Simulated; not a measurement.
**AlBGeH4O: one molecule under many settings**

How do the results and run time of AlBGeH4O respond when the settings are drawn wide?

Method: the settings change from run to run; program: unnamed code, Gaussian basis.

**1. The molecule**

The structure was relaxed beforehand with PBE0-D4 in a triple-zeta def2 set.

8 atoms, charge 0, spin multiplicity 1.

Atoms are counted from 1 here; the program's logs count them from 0.

Bond lengths: B1–Al2 2.155 Å, B1–Ge4 2.083 Å, B1–H5 1.191 Å, Al2–O3 1.718 Å, Al2–H6 1.583 Å, O3–Ge4 1.826 Å, Ge4–H7 1.543 Å, Ge4–H8 1.543 Å. Angles: Al2–B1–Ge4 80.1°, Al2–B1–H5 146.8°, Ge4–B1–H5 133.1°, B1–Al2–O3 89.9°, B1–Al2–H6 145.5°, O3–Al2–H6 124.6°, Al2–O3–Ge4 100.6°, B1–Ge4–O3 89.4°, B1–Ge4–H7 119.2°, B1–Ge4–H8 119.3°, O3–Ge4–H7 108.2°, O3–Ge4–H8 108.3°, H7–Ge4–H8 109.4°.

Coordinates:

```xyz
8
AlBGeH4O
B    -0.54707    0.57142   -1.07957
Al    0.20002    1.38489    0.77065
O     0.62414   -0.19618    1.29263
Ge    0.08729   -1.18083   -0.14798
H    -1.05573    0.79492   -2.13259
H     0.43127    2.70226    1.61690
H     1.31587   -1.92920   -0.70639
H    -0.96360   -2.20438    0.33073
```

**2. RPBE/def2-mTZVPP**

Options: multiplicity 3, density fitting with def2-universal-jkfit, a point charge of 1.00 e beside it.

in.yaml

```yaml
crystal:
  periodic: [false, false, false]
  atoms:
    - {symbol: B, position_ang: [-0.547074, 0.571420, -1.079565]}
    - {symbol: Al, position_ang: [0.200021, 1.384895, 0.770655]}
    - {symbol: O, position_ang: [0.624145, -0.196185, 1.292631]}
    - {symbol: Ge, position_ang: [0.087294, -1.180834, -0.147978]}
    - {symbol: H, position_ang: [-1.055732, 0.794923, -2.132587]}
    - {symbol: H, position_ang: [0.431272, 2.702260, 1.616903]}
    - {symbol: H, position_ang: [1.315873, -1.929196, -0.706393]}
    - {symbol: H, position_ang: [-0.963600, -2.204382, 0.330734]}
basis:
  gaussian: {orbitals: def2-mTZVPP, fitting: {mean_field: def2-universal-jkfit}, point_charges: [{charge: 1.00, position_ang: [4.823, -0.271, 0.648]}]}
magnetization: {spin_polarized: true, initial_magnetization: 2}
hamiltonian: {xc: {name: RPBE}}
output: {forces: true}
```

Launch:

```console
$ dft run in.yaml --threads 2 --pin off --events-out ev --progress --plain --max-ram 4352MiB
```

Standard output, cut to the lines that bear on the results:

```text
Functional definition: RPBE
  name "RPBE"
  cite "Hammer, Hansen & Nørskov, Phys. Rev. B 59, 7413 (1999) doi:10.1103/PhysRevB.59.7413"
  cite "Perdew, Burke & Ernzerhof, Phys. Rev. Lett. 77, 3865 (1996) doi:10.1103/PhysRevLett.77.3865"
[...]
618 factors; integrals over basis functions are off by at most 8.8e-1 eV
[...]
mean field -65899.82846610 eV, -2421.7740276210 hartree, gradient 5.4e-5 eV, S^2 2.005320; 2 other end points of the search recorded, 0 dependent functions left out
[...]
reference -65899.82851664 eV, -2421.7740294784 hartree; 32, 30 occupied and 89, 91 virtual orbitals, 618 factors
Total energy: -65899.82851664 eV, -2421.7740294784 hartree
Atom 0 at    -0.547074     0.571420    -1.079565 Å, force    -0.430414     0.003016    -1.151218 eV/Å
Atom 1 at     0.200021     1.384895     0.770655 Å, force    -0.340203    -0.170269    -0.139314 eV/Å
Atom 2 at     0.624145    -0.196185     1.292631 Å, force     1.166054    -0.467346     1.452117 eV/Å
Atom 3 at     0.087294    -1.180834    -0.147978 Å, force    -0.318756     0.220456     0.234038 eV/Å
Atom 4 at    -1.055732     0.794923    -2.132587 Å, force    -0.030999     0.367755     0.013018 eV/Å
Atom 5 at     0.431272     2.702260     1.616903 Å, force    -0.029561     0.186044    -0.156755 eV/Å
Atom 6 at     1.315873    -1.929196    -0.706393 Å, force     0.280893    -0.061131    -0.218925 eV/Å
Atom 7 at    -0.963600    -2.204382     0.330734 Å, force    -0.169285    -0.046183    -0.075651 eV/Å
Dipole moment:    -0.380844     0.115299    -0.125938 e Å
```

Wall time 1.4 s (2 threads of AMD EPYC 9R45, shared host).

Largest force 1.920 eV/Å, dipole 2.00 D, ⟨S²⟩ 2.005.

**3. PBE-QIDH/def2-SVPD**

Set apart from the defaults: multiplicity 3, a grid of angular degree 47, high accuracy.

Edit in.yaml of step 2 so:

```diff
@@ -12,5 +12,5 @@
 basis:
-  gaussian: {orbitals: def2-mTZVPP, fitting: {mean_field: def2-universal-jkfit}, point_charges: [{charge: 1.00, position_ang: [4.823, -0.271, 0.648]}]}
+  gaussian: {orbitals: def2-SVPD, final_grid: {core_spheres: 20, valence_spheres: 16, degree: 47}}
 magnetization: {spin_polarized: true, initial_magnetization: 2}
-hamiltonian: {xc: {name: RPBE}}
-output: {forces: true}
+hamiltonian: {xc: {name: PBE-QIDH}}
+accuracy: high
```

Launched as before.

Standard output, cut to the lines that bear on the results:

```text
Functional definition: PBE-QIDH
  name "PBE-QIDH"
  cite "Brémond, Sancho-García, Pérez-Jiménez & Adamo, J. Chem. Phys. 141, 031101 (2014) doi:10.1063/1.4890314"
  cite "Perdew, Burke & Ernzerhof, Phys. Rev. Lett. 77, 3865 (1996) doi:10.1103/PhysRevLett.77.3865"
[...]
2674 factors; integrals over basis functions are off by at most 4.3e-9 eV
[...]
mean field -65858.96181543 eV, -2420.2722059095 hartree, gradient 9.3e-8 eV, S^2 2.011506; 0 other end points of the search recorded, 0 dependent functions left out
16 core orbitals not correlated: weight in the atoms' cores, before any rotation towards them, 1.000 or more for the frozen orbitals, at most 0.000 for the correlated occupied ones
reference -65858.96181701 eV, -2420.2722059675 hartree; 16, 14 occupied and 105, 107 virtual orbitals, 2674 factors
second order -17.38242369 eV of doubles, -0.00000000 eV of singles
Total energy: -65864.75595824 eV, -2420.4851367303 hartree
```

It took 7 s on 2 threads of AMD EPYC 9R45, shared host; peak memory 0.89 GiB.

⟨S²⟩ 2.012.

**4. SPW92/ANO-RCC-VTZP**

This run has charge -1, multiplicity 2.

Edit in.yaml of step 3 so:

```diff
@@ -12,5 +12,6 @@
 basis:
-  gaussian: {orbitals: def2-SVPD, final_grid: {core_spheres: 20, valence_spheres: 16, degree: 47}}
-magnetization: {spin_polarized: true, initial_magnetization: 2}
-hamiltonian: {xc: {name: PBE-QIDH}}
-accuracy: high
+  gaussian: {orbitals: ANO-RCC-VTZP}
+total_charge: -1
+magnetization: {spin_polarized: true, initial_magnetization: 1}
+hamiltonian: {xc: {name: SPW92}}
+output: {forces: true}
```

Same command.

Standard output, cut to the lines that bear on the results:

```text
Functional definition: SPW92
  name "SPW92"
  cite "Dirac, Proc. Camb. Phil. Soc. 26, 376 (1930) doi:10.1017/S0305004100016108"
  cite "Slater, Phys. Rev. 81, 385 (1951) doi:10.1103/PhysRev.81.385"
  cite "Perdew & Wang, Phys. Rev. B 45, 13244 (1992) doi:10.1103/PhysRevB.45.13244"
[...]
1522 factors; their error is unknown
[...]
mean field -66372.35815330 eV, -2439.1391733335 hartree, gradient 4.5e-5 eV, S^2 0.752085; 0 other end points of the search recorded, 0 dependent functions left out
[...]
reference -66372.35821941 eV, -2439.1391757630 hartree; 32, 31 occupied and 161, 162 virtual orbitals, 1522 factors
Total energy: -66372.35821941 eV, -2439.1391757630 hartree
Relativity: scalar
Atom 0 at    -0.547074     0.571420    -1.079565 Å, force     0.551872     0.034001     1.215849 eV/Å
Atom 1 at     0.200021     1.384895     0.770655 Å, force    -0.837284    -0.483655    -1.959864 eV/Å
Atom 2 at     0.624145    -0.196185     1.292631 Å, force     0.578754    -0.929397     1.023529 eV/Å
Atom 3 at     0.087294    -1.180834    -0.147978 Å, force    -0.538517     1.698099    -0.734304 eV/Å
Atom 4 at    -1.055732     0.794923    -2.132587 Å, force    -0.187172     0.031930    -0.402597 eV/Å
Atom 5 at     0.431272     2.702260     1.616903 Å, force     0.168000     0.311329     0.449303 eV/Å
Atom 6 at     1.315873    -1.929196    -0.706393 Å, force     0.221262    -0.320274     0.163365 eV/Å
Atom 7 at    -0.963600    -2.204382     0.330734 Å, force     0.043086    -0.342033     0.244720 eV/Å
Dipole moment:     0.089134    -0.585108     0.041857 e Å
```

Run time: 3.1 s. Hardware: 2 threads of AMD EPYC 9R45, shared host; peak memory 0.4 GiB.

Largest force 2.185 eV/Å, ⟨S²⟩ 0.752.

**5. wB97M-V/def2-TZVP**


in.yaml

```yaml
crystal:
  periodic: [false, false, false]
  atoms:
    - {symbol: B, position_ang: [-0.542467, 0.741495, -0.969939]}
    - {symbol: Al, position_ang: [0.135058, 1.420292, 0.642288]}
    - {symbol: O, position_ang: [0.651290, -0.062786, 1.191923]}
    - {symbol: Ge, position_ang: [0.041869, -0.903043, -0.304546]}
    - {symbol: H, position_ang: [-0.975189, 0.690263, -2.095873]}
    - {symbol: H, position_ang: [0.586766, 2.855427, 1.555555]}
    - {symbol: H, position_ang: [1.309605, -1.877767, -0.669463]}
    - {symbol: H, position_ang: [-1.051497, -2.144710, 0.151002]}
basis:
  gaussian: {orbitals: def2-TZVP}
hamiltonian: {xc: {name: wB97M-V}}
scf: {lower_state_search: full}
```

Same command.

Standard output, cut to the lines that bear on the results:

```text
Functional definition: wB97M-V
  name "wB97M-V"
  cite "Mardirossian & Head-Gordon, J. Chem. Phys. 144, 214110 (2016) doi:10.1063/1.4952647"
  cite "Becke, J. Chem. Phys. 107, 8554 (1997) doi:10.1063/1.475007"
  cite "Vydrov & Van Voorhis, J. Chem. Phys. 133, 244103 (2010) doi:10.1063/1.3521275"
  # Of w^i u^j: cxij and so on, Table III.
[...]
  gx(w, u) = 1 - cx + cx01*u + cx10*w
  gss(w, u) = css00 + css04*u^4 + css10*w + css20*w^2 + css43*w^4*u^3
  gos(w, u) = cos00 + cos10*w + (cos20 + cos21*u)*w^2 + (cos60 + cos61*u)*w^6
[...]
      + integral(e_c_pw_mod_opposite_spin*gos(b97_w_opposite, b97_u_opposite)) + vv10(b, c)
1141 factors; their error is unknown
280 factors; integrals over basis functions are off by at most 1.3e-5 eV
[...]
mean field -65898.25756017 eV, -2421.7162978929 hartree, gradient 4.7e-5 eV, S^2 0.000000; 0 other end points of the search recorded, 0 dependent functions left out
reference -65898.25761514 eV, -2421.7162999130 hartree; 31, 31 occupied and 140, 140 virtual orbitals, 1141 factors
Total energy: -65898.25761514 eV, -2421.7162999130 hartree
```

Wall time 4.4 s (2 threads of AMD EPYC 9R45, shared host); peak memory 0.57 GiB.

**6. CAM-B3LYP/def2-TZVPP**

Set apart from the defaults: unrestricted orbitals, D3(BJ) with three-body dispersion, relativity set to none.

in.yaml

```yaml
crystal:
  periodic: [false, false, false]
  atoms:
    - {symbol: B, position_ang: [-0.547074, 0.571420, -1.079565]}
    - {symbol: Al, position_ang: [0.200021, 1.384895, 0.770655]}
    - {symbol: O, position_ang: [0.624145, -0.196185, 1.292631]}
    - {symbol: Ge, position_ang: [0.087294, -1.180834, -0.147978]}
    - {symbol: H, position_ang: [-1.055732, 0.794923, -2.132587]}
    - {symbol: H, position_ang: [0.431272, 2.702260, 1.616903]}
    - {symbol: H, position_ang: [1.315873, -1.929196, -0.706393]}
    - {symbol: H, position_ang: [-0.963600, -2.204382, 0.330734]}
basis:
  gaussian: {orbitals: def2-TZVPP}
magnetization: {spin_polarized: true, initial_magnetization: 0}
hamiltonian: {xc: {name: CAM-B3LYP}, dispersion: d3bjatm, pseudopotentials: {relativity: none}}
output: {forces: true}
```

Same command.

Standard output, cut to the lines that bear on the results:

```text
Functional definition: CAM-B3LYP
  name "CAM-B3LYP"
  cite "Yanai, Tew & Handy, Chem. Phys. Lett. 393, 51 (2004) doi:10.1016/j.cplett.2004.06.011"
  cite "Iikura, Tsuneda, Yanai & Hirao, J. Chem. Phys. 115, 3540 (2001) doi:10.1063/1.1383587"
  cite "Becke, Phys. Rev. A 38, 3098 (1988) doi:10.1103/PhysRevA.38.3098"
  cite "Lee, Yang & Parr, Phys. Rev. B 37, 785 (1988) doi:10.1103/PhysRevB.37.785"
  cite "Vosko, Wilk & Nusair, Can. J. Phys. 58, 1200 (1980) doi:10.1139/p80-159"
[...]
  # Exact exchange under (alpha + beta erf(omega r))/r, Becke's under what is left of 1/r.
[...]
1233 factors; their error is unknown
317 factors; integrals over basis functions are off by at most 1.7e-5 eV
[...]
mean field -65906.92074222 eV, -2422.0346639612 hartree, gradient 2.8e-5 eV, S^2 0.000000; 1 other end points of the search recorded, 0 dependent functions left out
[...]
reference -65906.92087915 eV, -2422.0346689931 hartree; 31, 31 occupied and 177, 177 virtual orbitals, 1233 factors
Total energy: -65907.06882310 eV, -2422.0401058333 hartree
Atom 0 at    -0.547074     0.571420    -1.079565 Å, force    -0.005280     0.029749    -0.002788 eV/Å
Atom 1 at     0.200021     1.384895     0.770655 Å, force     0.050789     0.009281     0.114308 eV/Å
Atom 2 at     0.624145    -0.196185     1.292631 Å, force    -0.089199     0.154968    -0.157838 eV/Å
Atom 3 at     0.087294    -1.180834    -0.147978 Å, force     0.013135    -0.164020    -0.013958 eV/Å
Atom 4 at    -1.055732     0.794923    -2.132587 Å, force     0.075684    -0.037812     0.154399 eV/Å
Atom 5 at     0.431272     2.702260     1.616903 Å, force    -0.030970    -0.132191    -0.100839 eV/Å
Atom 6 at     1.315873    -1.929196    -0.706393 Å, force    -0.095041     0.059170     0.043129 eV/Å
Atom 7 at    -0.963600    -2.204382     0.330734 Å, force     0.080883     0.080856    -0.036414 eV/Å
Dipole moment:    -0.168453     0.131899    -0.335928 e Å
```

It took 6.5 s on 2 threads of AMD EPYC 9R45, shared host; peak memory 0.88 GiB.

Largest force 0.239 eV/Å, dipole 1.91 D, ⟨S²⟩ 0.000.

**7. CAM-B3LYP/aug-cc-pVTZ**

Options: a grid of angular degree 47, a point charge of 0.50 e beside it, D3(BJ) dispersion.

Edit in.yaml of step 6 so:

```diff
@@ -12,5 +12,3 @@
 basis:
-  gaussian: {orbitals: def2-TZVPP}
-magnetization: {spin_polarized: true, initial_magnetization: 0}
-hamiltonian: {xc: {name: CAM-B3LYP}, dispersion: d3bjatm, pseudopotentials: {relativity: none}}
-output: {forces: true}
+  gaussian: {orbitals: aug-cc-pVTZ, final_grid: {core_spheres: 20, valence_spheres: 16, degree: 47}, point_charges: [{charge: 0.50, position_ang: [3.980, -0.566, 0.881]}]}
+hamiltonian: {xc: {name: CAM-B3LYP}, dispersion: d3bj}
```

Same command.

Standard output, cut to the lines that bear on the results:

```text
Functional definition: CAM-B3LYP
  name "CAM-B3LYP"
  cite "Yanai, Tew & Handy, Chem. Phys. Lett. 393, 51 (2004) doi:10.1016/j.cplett.2004.06.011"
  cite "Iikura, Tsuneda, Yanai & Hirao, J. Chem. Phys. 115, 3540 (2001) doi:10.1063/1.1383587"
  cite "Becke, Phys. Rev. A 38, 3098 (1988) doi:10.1103/PhysRevA.38.3098"
  cite "Lee, Yang & Parr, Phys. Rev. B 37, 785 (1988) doi:10.1103/PhysRevB.37.785"
  cite "Vosko, Wilk & Nusair, Can. J. Phys. 58, 1200 (1980) doi:10.1139/p80-159"
[...]
  # Exact exchange under (alpha + beta erf(omega r))/r, Becke's under what is left of 1/r.
[...]
1557 factors; their error is unknown
569 factors; integrals over basis functions are off by at most 3.2e-5 eV
[...]
mean field -65908.04514986 eV, -2422.0759851800 hartree, gradient 5.7e-5 eV, S^2 0.000000; 0 other end points of the search recorded, 0 dependent functions left out
reference -65908.04530815 eV, -2422.0759909970 hartree; 31, 31 occupied and 262, 262 virtual orbitals, 1557 factors
Total energy: -65908.19334113 eV, -2422.0814311084 hartree
```

Wall time 6.5 s (2 threads of AMD EPYC 9R45, shared host); peak memory 1 GiB.

**8. BCCD(T)/6-31G***

Options: density fitting with cc-pVTZ-jkfit, correlated electrons set to outside_noble_gas.

Edit in.yaml of step 7 so:

```diff
@@ -12,3 +12,4 @@
 basis:
-  gaussian: {orbitals: aug-cc-pVTZ, final_grid: {core_spheres: 20, valence_spheres: 16, degree: 47}, point_charges: [{charge: 0.50, position_ang: [3.980, -0.566, 0.881]}]}
-hamiltonian: {xc: {name: CAM-B3LYP}, dispersion: d3bj}
+  gaussian: {orbitals: "6-31G*", fitting: {mean_field: cc-pVTZ-jkfit}}
+hamiltonian: {xc: {name: HF}}
+correlation: {method: bccd_t, electrons: outside_noble_gas}
```

Launched as before.

Standard output, cut to the lines that bear on the results:

```text
Functional definition: HF
  name "HF"
  cite "Fock, Z. Phys. 61, 126 (1930) doi:10.1007/BF01340294"
  parent pbe
[...]
606 factors; integrals over basis functions are off by at most 2.1e-1 eV
[...]
mean field -65820.14129216 eV, -2418.8455779926 hartree, gradient 1.7e-6 eV, S^2 0.000000; 1 other end points of the search recorded, 0 dependent functions left out
21 core orbitals not correlated: weight in the atoms' cores, before any rotation towards them, 0.995 or more for the frozen orbitals, at most 0.005 for the correlated occupied ones
reference -65820.14129216 eV, -2418.8455779926 hartree; 10, 10 occupied and 61, 61 virtual orbitals, 606 factors
second order -10.41319660 eV of doubles, -0.00000000 eV of singles
cycle   1  -10.84809401 eV  change   -4.3e-1 eV  update   1.2e-1
[...]
cycle  11  -11.36440981 eV  change    1.3e-5 eV  update   2.2e-5
perturbative correction -0.40661973 eV, -0.0149429996 hartree
Total energy: -65831.91232170 eV, -2419.2781553496 hartree
```

It took 1.4 s on 2 threads of AMD EPYC 9R45, shared host; peak memory 0.26 GiB.

**9. r2SCAN50/aug-pcseg-2**

Set apart from the defaults: charge +1, multiplicity 2, restricted open-shell orbitals, D3(BJ) with three-body dispersion.

Edit in.yaml of step 8 so:

```diff
@@ -12,4 +12,5 @@
 basis:
-  gaussian: {orbitals: "6-31G*", fitting: {mean_field: cc-pVTZ-jkfit}}
-hamiltonian: {xc: {name: HF}}
-correlation: {method: bccd_t, electrons: outside_noble_gas}
+  gaussian: {orbitals: aug-pcseg-2}
+total_charge: 1
+magnetization: {spin_polarized: false, initial_magnetization: 1}
+hamiltonian: {xc: {name: r2SCAN50}, dispersion: d3bjatm}
```

Launched as before.

Standard output, cut to the lines that bear on the results:

```text
Functional definition: r2SCAN50
  name "r2SCAN50"
  cite "Bursch, Neugebauer, Ehlert & Grimme, J. Chem. Phys. 156, 134105 (2022) doi:10.1063/5.0086040"
  cite "Furness, Kaplan, Ning, Perdew & Sun, J. Phys. Chem. Lett. 11, 8208 (2020) doi:10.1021/acs.jpclett.0c02405"
  cite "Furness, Kaplan, Ning, Perdew & Sun, J. Phys. Chem. Lett. 11, 9248 (2020) doi:10.1021/acs.jpclett.0c03077"
  parent r2scan
[...]
1535 factors; their error is unknown
[...]
mean field -65891.95355459 eV, -2421.4846299610 hartree, gradient 7.4e-5 eV, S^2 0.750000; 2 other end points of the search recorded, 0 dependent functions left out
reference -65891.95356974 eV, -2421.4846305178 hartree; 31, 30 occupied and 262, 263 virtual orbitals, 1535 factors
Total energy: -65892.01448919 eV, -2421.4868692662 hartree
```

It took 24 s on 2 threads of AMD EPYC 9R45, shared host; peak memory 1.5 GiB.

**10. r2SCAN/cc-pVTZ**

Set apart from the defaults: relativity set to none.

Edit in.yaml of step 9 so:

```diff
@@ -12,5 +12,4 @@
 basis:
-  gaussian: {orbitals: aug-pcseg-2}
-total_charge: 1
-magnetization: {spin_polarized: false, initial_magnetization: 1}
-hamiltonian: {xc: {name: r2SCAN50}, dispersion: d3bjatm}
+  gaussian: {orbitals: cc-pVTZ}
+hamiltonian: {xc: {name: r2SCAN}, pseudopotentials: {relativity: none}}
+output: {forces: true}
```

Launched as before.

Standard output, cut to the lines that bear on the results:

```text
Functional definition: r2SCAN
  name "r2SCAN"
  cite "Furness, Kaplan, Ning, Perdew & Sun, J. Phys. Chem. Lett. 11, 8208 (2020) doi:10.1021/acs.jpclett.0c02405"
  cite "Furness, Kaplan, Ning, Perdew & Sun, J. Phys. Chem. Lett. 11, 9248 (2020) doi:10.1021/acs.jpclett.0c03077"
  parent r2scan
[...]
1249 factors; their error is unknown
[...]
mean field -65903.13766830 eV, -2421.8956385587 hartree, gradient 4.7e-5 eV, S^2 0.000000; 0 other end points of the search recorded, 0 dependent functions left out
[...]
reference -65903.13768337 eV, -2421.8956391125 hartree; 31, 31 occupied and 162, 162 virtual orbitals, 1249 factors
Total energy: -65903.13768337 eV, -2421.8956391125 hartree
Atom 0 at    -0.547074     0.571420    -1.079565 Å, force    -0.024471    -0.017514    -0.058537 eV/Å
Atom 1 at     0.200021     1.384895     0.770655 Å, force    -0.079047     0.276546    -0.102137 eV/Å
Atom 2 at     0.624145    -0.196185     1.292631 Å, force     0.122075    -0.257879     0.200884 eV/Å
Atom 3 at     0.087294    -1.180834    -0.147978 Å, force    -0.056978    -0.032101    -0.134383 eV/Å
Atom 4 at    -1.055732     0.794923    -2.132587 Å, force     0.015082    -0.023696     0.026589 eV/Å
Atom 5 at     0.431272     2.702260     1.616903 Å, force     0.011160     0.005867     0.026995 eV/Å
Atom 6 at     1.315873    -1.929196    -0.706393 Å, force    -0.050131     0.017412     0.045592 eV/Å
Atom 7 at    -0.963600    -2.204382     0.330734 Å, force     0.062312     0.031364    -0.005003 eV/Å
Dipole moment:    -0.143987     0.106546    -0.288786 e Å
```

Wall time 2.5 s (2 threads of AMD EPYC 9R45, shared host); peak memory 0.28 GiB.

Largest force 0.349 eV/Å, dipole 1.63 D.

**11. The runs in one table**

| level | charge | multiplicity | geometry | functions | energy (eV) | time |
| --- | --- | --- | --- | --- | --- | --- |
| RPBE/def2-mTZVPP | 0 | 3 | relaxed, point charge | 121 | -65899.829 | 1.4 s |
| PBE-QIDH/def2-SVPD | 0 | 3 | relaxed | 137 | -65864.756 | 7 s |
| SPW92/ANO-RCC-VTZP | -1 | 2 | relaxed | 193 | -66372.358 | 3.1 s |
| wB97M-V/def2-TZVP | 0 | 1 | shaken | 171 | -65898.258 | 4.4 s |
| CAM-B3LYP/def2-TZVPP | 0 | 1 | relaxed | 208 | -65907.069 | 6.5 s |
| CAM-B3LYP/aug-cc-pVTZ | 0 | 1 | relaxed, point charge | 293 | -65908.193 | 6.5 s |
| BCCD(T)/6-31G* | 0 | 1 | relaxed | 92 | -65831.912 | 1.4 s |
| r2SCAN50/aug-pcseg-2 | 1 | 2 | relaxed | 293 | -65892.014 | 24 s |
| r2SCAN/cc-pVTZ | 0 | 1 | relaxed | 193 | -65903.138 | 2.5 s |

**12. Outcome**

| quantity | value |
| --- | --- |
| runs | 9 |
| quickest | RPBE/def2-mTZVPP, 1.4 s |
| slowest | r2SCAN50/aug-pcseg-2, 24 s |
| spread of total energies, same state and geometry | 75.2 eV |
| dipole, same state and geometry | 1.63 to 1.91 D |

Run time spans a factor of 17, from RPBE/def2-mTZVPP to r2SCAN50/aug-pcseg-2. The jobs differ in tasks and options as well as level. Total energies at one charge and spin differ by 75 eV between levels, so only differences within one level mean anything. At the PBE0-D4/def2-TZVP geometry and in the same state, runs without warnings or point charges leave forces up to 0.35 eV/Å (r2SCAN/cc-pVTZ).
